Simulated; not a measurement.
Program: an electronic-structure code.

Input:

```yaml
crystal:
  lattice:
    - [0.0, 5.4631, 5.4631]
    - [5.4631, 0.0, 5.4631]
    - [5.4631, 5.4631, 0.0]
  atoms:
    - { symbol: Ca, position: [-0.01037274, 0.00551722, -0.00543721] }
    - { symbol: F, position: [0.11472601, 0.14668962, 0.11929716], spin: 0.07 }
    - { symbol: F, position: [0.38077964, 0.34837017, 0.38542835], spin: 0.07 }
    - { symbol: Ca, position: [-0.01037208, 0.00551825, 0.51030346] }
    - { symbol: F, position: [0.11453689, 0.12528821, 0.6300941] }
    - { symbol: F, position: [0.3807262, 0.36995984, 0.87466131] }
    - { symbol: Ca, position: [-0.0026265, 0.49758135, 0.00252773] }
    - { symbol: F, position: [0.11452646, 0.61461408, 0.11915501], spin: 0.07 }
    - { symbol: F, position: [0.38062792, 0.88076173, 0.38519109], spin: 0.07 }
    - { symbol: Ca, position: [-0.01052203, 0.48962416, 0.51045425] }
    - { symbol: F, position: [0.11452564, 0.61461336, 0.65171537], spin: 0.07 }
    - { symbol: F, position: [0.38062511, 0.88075867, 0.85343752], spin: 0.07 }
    - { symbol: Ca, position: [0.50533948, 0.00548564, -0.00540713] }
    - { symbol: F, position: [0.6252851, 0.12540042, 0.11921776] }
    - { symbol: F, position: [0.86982181, 0.3699997, 0.38540952] }
    - { symbol: Ca, position: [0.49741118, -0.00244837, 0.50252642] }
    - { symbol: F, position: [0.62528453, 0.12540011, 0.63010719] }
    - { symbol: F, position: [0.86982161, 0.36999943, 0.87477841] }
    - { symbol: Ca, position: [0.50534961, 0.48976716, -0.00542071] }
    - { symbol: F, position: [0.64644572, 0.6148926, 0.11933574], spin: 0.07 }
    - { symbol: F, position: [0.8482247, 0.88090327, 0.38543943], spin: 0.07 }
    - { symbol: Ca, position: [0.50535056, 0.48976818, 0.51031441] }
    - { symbol: F, position: [0.62515875, 0.61465786, 0.63009829] }
    - { symbol: F, position: [0.86982084, 0.8808543, 0.87466681] }
    - { symbol: P, position: [0.24715588, 0.74736845, 0.25274571], spin: 1.38 }
magnetization:
  spin_polarized: true
basis:
  ecutwfc: 420.0
kpoints:
  mp_grid: { grid: [2, 2, 2] }
hamiltonian:
  xc: pbesol
  pseudopotentials: { kind: paw, paw: { folder: soft_1 } }
scf:
  occupations: { method: gaussian, width: 0.05 }
  lower_state_search: "off"
  max_iter: 83
neb:
  images: 0
  f_tol: 0.05
  max_iterations: 8
  order_check: false
  final_atoms:
    - { symbol: Ca, position: [0.01384495, -0.00626252, -0.01300584] }
    - { symbol: F, position: [0.11601218, 0.14322118, 0.1202194] }
    - { symbol: F, position: [0.38885079, 0.34649358, 0.38444605] }
    - { symbol: Ca, position: [0.0138553, -0.00604247, 0.51154358] }
    - { symbol: F, position: [0.11287125, 0.12708878, 0.63395142] }
    - { symbol: F, position: [0.37879468, 0.3703537, 0.87925601] }
    - { symbol: Ca, position: [-0.02333254, 0.49462542, 0.01727788] }
    - { symbol: F, position: [0.10481062, 0.60418507, 0.12413455] }
    - { symbol: F, position: [0.3956339, 0.90313708, 0.37883419] }
    - { symbol: Ca, position: [0.00115841, 0.48021386, 0.51181004] }
    - { symbol: F, position: [0.10810787, 0.60110552, 0.67342537] }
    - { symbol: F, position: [0.40053308, 0.89354059, 0.82764594] }
    - { symbol: Ca, position: [0.50483741, 0.01870996, -0.00850028] }
    - { symbol: F, position: [0.64569856, 0.12500229, 0.11304955] }
    - { symbol: F, position: [0.8625463, 0.37173819, 0.3849892] }
    - { symbol: Ca, position: [0.53774944, -0.0029349, 0.48476605] }
    - { symbol: F, position: [0.64288477, 0.12478958, 0.62338049] }
    - { symbol: F, position: [0.85953057, 0.37695477, 0.88406967] }
    - { symbol: Ca, position: [0.49413354, 0.49778053, -0.01058503] }
    - { symbol: F, position: [0.58579419, 0.63366648, 0.14460964] }
    - { symbol: F, position: [0.91046598, 0.86046638, 0.36821841] }
    - { symbol: Ca, position: [0.4942168, 0.49363201, 0.52539066] }
    - { symbol: F, position: [0.63666946, 0.61844606, 0.62205667] }
    - { symbol: F, position: [0.8653726, 0.8706018, 0.88405088] }
    - { symbol: P, position: [0.26878654, 0.73989893, 0.24917863] }
```

Launched with:

```bash
$ dft run input.yaml --threads 4 --pin off --max-ram 10240MiB --backend cpu --events-out ev --progress --plain --runs-dir out
```

Task: What does the program answer?

Result: The input was rejected before any iteration.

```
Error: invalid value for `neb.images`: must be ≥ 1; got 0
```

The PBEsol path search behind this (25 atoms in its input) lasted 0.02 s of wall time on 4 threads of Arm Neoverse V1. The host was shared, and the program was a development build.
